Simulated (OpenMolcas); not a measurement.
# Rh³⁺ among point charges: CASSCF and CASPT2 levels and susceptibility

Aim: the splitting of the states of Rh³⁺ in the field of 5 point charges, its lowest levels with spin-orbit coupling and its magnetic susceptibility.

Method: state-averaged CASSCF and CASPT2, spin-orbit coupling by RASSI with atomic mean-field integrals. Code: OpenMolcas 26.06.

## 1. Starting point

* Species: Rh³⁺ (rhodium, Z = 45, 42 electrons)
* Basis: ANO-RCC-VDZP [6s5p3d1f], 43 functions
* Scalar Hamiltonian: DKH2, point nucleus
* Inactive shells: 1s 2s 2p 3s 3p 3d 4s 4p
* Active space: 6 electrons in 5 orbitals (4d)
* Some configurations of this space: 4d6
* Orbitals: optimised for each spin and parity, averaged over all roots

Outer shells as boxes (Hund's rule):

4d6
```
4d [↑↓][↑ ][↑ ][↑ ][↑ ]
```

The ion sits among 5 point charges of -2 e arranged as a trigonal bipyramid (D3h), 2.1 Å from the ion.

The work runs as a chain of OpenMolcas steps in one folder; each step below is one input file. Labels, J, g values, rates, χT and fits are worked out afterwards by a script from the matrices that RASSI stores.

## 2. Basis and integrals

Contents of a.inp:

```
&GATEWAY
Coord
1

Rh 0.0 0.0 0.0
Basis=ANO-RCC-VDZP
Group=NoSym
NoMove
AngMom=0.0 0.0 0.0
AMFI
XField
5 Angstrom 0
2.100000 0.000000 0.000000 -2.000000
-1.050000 1.818653 0.000000 -2.000000
-1.050000 -1.818653 0.000000 -2.000000
0.000000 0.000000 2.100000 -2.000000
0.000000 0.000000 -2.100000 -2.000000
&SEWARD
```

Started as:

```
> OMP_NUM_THREADS=1 MOLCAS_MEM=1689 MOLCAS_PROJECT=a pymolcas a.inp > a.log
```

What it wrote:

```text
Basis set label: RH.ANO-RCC...6S5P3D1F.

      Electronic valence basis set:
      ------------------
      Associated Effective Charge  45.000000 au
      Associated Actual Charge     45.000000 au
      Nuclear Model: Point charge

      Shell  nPrim  nBasis  Cartesian Spherical Contaminant
         s      21       6        X
         p      18       5        X
         d      13       3                 X
         f       6       1                 X
                  Relativistic Douglas-Kroll-Hess integrals:
                    - DKH order of Hamiltonian: 2
                    - DKH order of Properties : 0
                  Atomic mean-field integrals
```

## 3. CASSCF: quintets, 5 roots

Contents of a.inp:

```
&RASSCF
FileOrb=start.orb
Symmetry=1
Spin=5
nActEl=6 0 0
Inactive=18
Ras2=5
CIRoot=5 5 1
SDav=5
CIMx=300
Iter=120 100
PrWF=0.3
OrbListing=Nothing
MaxOrb=0
>>> COPY $Project.JobIph JOB001
```

start.orb holds the contracted functions of the basis, ordered by shell, or the orbitals of the step before.

What it wrote, cut to the lines that bear on the results:

```text
[...]
      Number of active orbitals                  5
[...]
      Spin quantum number                      2.0
[...]
      Active orbitals                            5
[...]
      Number of CSFs                             5
      Number of root(s) required                 5
[...]
      Convergence after  9 iterations
[...]
      Natural orbitals and occupation numbers for root  1
      sym 1:   1.000000   2.000000   1.000000   1.000000   1.000000
      Natural orbitals and occupation numbers for root  2
      sym 1:   2.000000   1.000000   1.000000   1.000000   1.000000
      Natural orbitals and occupation numbers for root  3
      sym 1:   1.000000   1.000000   1.000000   2.000000   1.000000
::    RASSCF root number  1 Total energy:  -4786.10800286
::    RASSCF root number  2 Total energy:  -4786.10800286
::    RASSCF root number  3 Total energy:  -4786.10556647
::    RASSCF root number  4 Total energy:  -4786.10556647
::    RASSCF root number  5 Total energy:  -4786.07047883
```

## 4. CASSCF: triplets, 45 roots

Contents of a.inp:

```
&RASSCF
FileOrb=start.orb
Symmetry=1
Spin=3
nActEl=6 0 0
Inactive=18
Ras2=5
CIRoot=45 45 1
SDav=45
CIMx=300
Iter=120 100
PrWF=0.3
OrbListing=Nothing
MaxOrb=0
>>> COPY $Project.JobIph JOB002
```

Started as:

```
> OMP_NUM_THREADS=1 MOLCAS_MEM=1689 MOLCAS_PROJECT=a pymolcas a.inp > a.log
```

What it wrote, cut to the lines that bear on the results:

```text
[...]
      Number of active orbitals                  5
[...]
      Spin quantum number                      1.0
[...]
      Active orbitals                            5
[...]
      Number of CSFs                            45
      Number of root(s) required                45
[...]
      Convergence after  7 iterations
[...]
      Natural orbitals and occupation numbers for root  1
      sym 1:   1.091411   1.864725   0.087727   1.864725   1.091411
      Natural orbitals and occupation numbers for root  2
      sym 1:   1.472821   1.424997   0.204363   1.472822   1.424996
      Natural orbitals and occupation numbers for root  3
      sym 1:   1.472382   1.427539   0.200159   1.472381   1.427538
::    RASSCF root number  1 Total energy:  -4786.04254144
::    RASSCF root number  2 Total energy:  -4786.03486547
::    RASSCF root number  3 Total energy:  -4786.03467129
[...]
::    RASSCF root number 27 Total energy:  -4785.97965614
::    RASSCF root number 28 Total energy:  -4785.97965614
::    RASSCF root number 29 Total energy:  -4785.97432481
::    RASSCF root number 30 Total energy:  -4785.97432481
```

## 5. Reference wave functions, singlets, 50 roots

Contents of a.inp:

```
&RASSCF
FileOrb=start.orb
Symmetry=1
Spin=1
nActEl=6 0 0
Inactive=18
Ras2=5
CIRoot=50 50 1
SDav=50
CIMx=300
Iter=120 100
PrWF=0.3
OrbListing=Nothing
MaxOrb=0
>>> COPY $Project.JobIph JOB003
```

Started as:

```
> OMP_NUM_THREADS=1 MOLCAS_MEM=1689 MOLCAS_PROJECT=a pymolcas a.inp > a.log
```

What it wrote, cut to the lines that bear on the results:

```text
[...]
      Number of active orbitals                  5
[...]
      Spin quantum number                      0.0
[...]
      Active orbitals                            5
[...]
      Number of CSFs                            50
      Number of root(s) required                50
[...]
      Convergence after  7 iterations
[...]
      Natural orbitals and occupation numbers for root  1
      sym 1:   1.962001   1.002660   0.070685   1.962028   1.002627
      Natural orbitals and occupation numbers for root  2
      sym 1:   1.962028   1.002634   0.070685   1.962001   1.002653
      Natural orbitals and occupation numbers for root  3
      sym 1:   1.744986   1.180628   0.148770   1.744986   1.180631
::    RASSCF root number  1 Total energy:  -4786.00125486
::    RASSCF root number  2 Total energy:  -4786.00125486
::    RASSCF root number  3 Total energy:  -4785.99597068
[...]
::    RASSCF root number 27 Total energy:  -4785.93125461
::    RASSCF root number 28 Total energy:  -4785.91467522
::    RASSCF root number 29 Total energy:  -4785.91392603
::    RASSCF root number 30 Total energy:  -4785.90555976
```

## 6. RASSI: spin-orbit coupling between the states

Contents of a.inp:

```
&RASSI
NrOfJobIphs=3 5 45 50
1 2 3 4 5
1 2 3 4 5 6 7 8 9 10 11 12 13 14 15 16 17 18 19 20 21 22 23 24 25 26 27
28 29 30 31 32 33 34 35 36 37 38 39 40 41 42 43 44 45
1 2 3 4 5 6 7 8 9 10 11 12 13 14 15 16 17 18 19 20 21 22 23 24 25 26 27
28 29 30 31 32 33 34 35 36 37 38 39 40 41 42 43 44 45 46 47 48 49 50
IphNames
JOB001
JOB002
JOB003
EJob
SpinOrbit
DIPRint=1.0
SOCoupling=1000.0
Subsets=2
Property=9
'ANGMOM' 1 'ANGMOM' 2 'ANGMOM' 3 'MLTPL  1' 1 'MLTPL  1' 2 'MLTPL  1' 3
'AMFI' 1 'AMFI' 2 'AMFI' 3
SOProperty=3
'ANGMOM' 1 'ANGMOM' 2 'ANGMOM' 3
```

Started as:

```
> OMP_NUM_THREADS=1 MOLCAS_MEM=1689 MOLCAS_PROJECT=a pymolcas a.inp > a.log
```

What it wrote, cut to the lines that bear on the results:

```text
SPIN-FREE ENERGIES:
  (Shifted by EMIN (a.u.) =      -4786.1080028634)
 SF State       Relative EMIN(au)   Rel lowest level(eV)    D:o, cm**(-1)      L_eff
     1             0.0000000000        0.0000000000              0.0000         2.0
     2             0.0000000045        0.0000001227              0.0010         2.0
     3             0.0024363925        0.0662976177            534.7263         2.0
     4             0.0024363941        0.0662976617            534.7267         2.0
     5             0.0375240288        1.0210808422           8235.5724         2.0
     6             0.0654614190        1.7812959567          14367.1208         4.1
     7             0.0731373968        1.9901699537          16051.8032         4.0
     8             0.0733315742        1.9954537902          16094.4202         4.0
     9             0.0761825573        2.0730329931          16720.1387         4.5
    10             0.0761825573        2.0730329931          16720.1387         4.5
[...]
Eigenvalues of complex Hamiltonian:
   -----------------------------------
  (Shifted by EMIN (a.u.) =      -4786.1080028634)
 SO State       Relative EMIN(au)   Rel lowest level(eV)    D:o, cm**(-1)     J-value
     1            -0.0083554389        0.0000000000              0.0000         1.6
     2            -0.0083554389        0.0000000000              0.0000         1.6
     3            -0.0071336352        0.0332469709            268.1549         2.8
     4            -0.0071317222        0.0332990268            268.5748         2.8
     5            -0.0052652640        0.0840879413            678.2150         3.3
     6            -0.0052652618        0.0840880015            678.2155         3.3
     7            -0.0030130895        0.1453727309           1172.5101         3.4
     8            -0.0030130883        0.1453727633           1172.5104         3.4
     9            -0.0011092152        0.1971797896           1590.3623         3.3
    10             0.0005743138        0.2429909491           1959.8542         1.4
    11             0.0005754409        0.2430216177           1960.1015         1.4
[...]
```

These steps took 33 s in all on 1 thread of Intel Xeon Platinum 8375C at 2.90GHz (Ice Lake), shared host.

States without spin-orbit coupling:

| state | degeneracy | E (cm-1) | free-ion L (%) |
| --- | --- | --- | --- |
| 5E | 2 | 0 | D (100) |
| 5E | 2 | 535 | D (100) |
| 5A1 | 1 | 8236 | D (100) |
| 3A2 | 1 | 14367 | H (61) |
| 3A2 | 1 | 16052 | F (42) |
| 3A1 | 1 | 16094 | F (41) |
| 3E | 2 | 16720 | H (79) |
| 3E | 2 | 19517 | H (100) |
| 3E | 2 | 19605 | H (86) |
| 3E | 2 | 20878 | H (68) |
| 3A2 | 1 | 20984 | F (40) |
| 3E | 2 | 21647 | P (51) |
| 3E | 2 | 23096 | F (69) |
| 1E | 2 | 23428 | I (62) |
| 3A1 | 1 | 23801 | G (72) |
| 3A2 | 1 | 23898 | G (73) |
| 3E | 2 | 24013 | G (77) |
| 3E | 2 | 24540 | F (56) |
| 1A1 | 1 | 24588 | G (62) |
| 3A2 | 1 | 25349 | P (57) |
| 3A1 | 1 | 25872 | G (77) |
| 1E | 2 | 26325 | G (46) |
| 1A2 | 1 | 26375 | I (93) |
| 1A1 | 1 | 26440 | I (93) |

With spin-orbit coupling:

| E (cm-1) | Degeneracy | Label | 2S+1 | g |
| --- | --- | --- | --- | --- |
| 0.0 | 2 | E | 5 | 0.00 0.00 11.94 |
| 268.2 | 1 | A1 | 5 |  |
| 268.6 | 1 | A2 | 5 |  |
| 678.2 | 2 | E | 5 | 0.00 0.00 4.98 |
| 1173 | 2 | E | 5 | 0.00 0.00 1.33 |
| 1590 | 1 | A1 | 5 |  |
| 1960 | 1 | A1 | 5 |  |
| 1960 | 1 | A2 | 5 |  |
| 2026 | 1 | A2 | 5 |  |
| 2459 | 2 | E | 5 | 0.00 0.00 5.01 |
| 2587 | 2 | E | 5 | 0.00 0.00 5.17 |
| 2933 | 2 | E | 5 | 0.00 0.00 1.47 |
| 3189 | 1 | A1 | 5 |  |
| 3320 | 1 | A2 | 5 |  |
| 9830 | 2 | E | 5 | 0.00 0.00 7.94 |
| 9934 | 2 | E | 5 | 0.00 0.00 3.97 |
| 9960 | 1 | A1 | 5 |  |
| 15046 | 1 | A1 | 3 |  |
| 15591 | 2 | E | 3 | 0.00 0.00 3.62 |
| 15702 | 2 | E | 3 | 0.00 0.00 9.81 |
| 17610 | 2 | E | 3 | 0.00 0.00 5.92 |
| 17671 | 1 | A1 | 3 |  |
| 17706 | 1 | A2 | 3 |  |
| 18342 | 2 | E | 3 | 0.00 0.00 2.36 |

The table of states holds 24 of 67 computed; the rest, higher up, is left out. Labels of spin-orbit levels are those of the rotation subgroup (D3 for D3h). Principal g values are given for doublets only; a zero marks a field direction without first-order Zeeman splitting.

Powder χT (cm³ K/mol): 4.47 at 2 K, 4.49 at 5 K, 4.52 at 10 K, 4.58 at 20 K, 4.77 at 50 K, 5.03 at 100 K, 5.19 at 150 K, 5.27 at 200 K, 5.33 at 250 K, 5.36 at 300 K.

(Continued in part 2 of 2.)
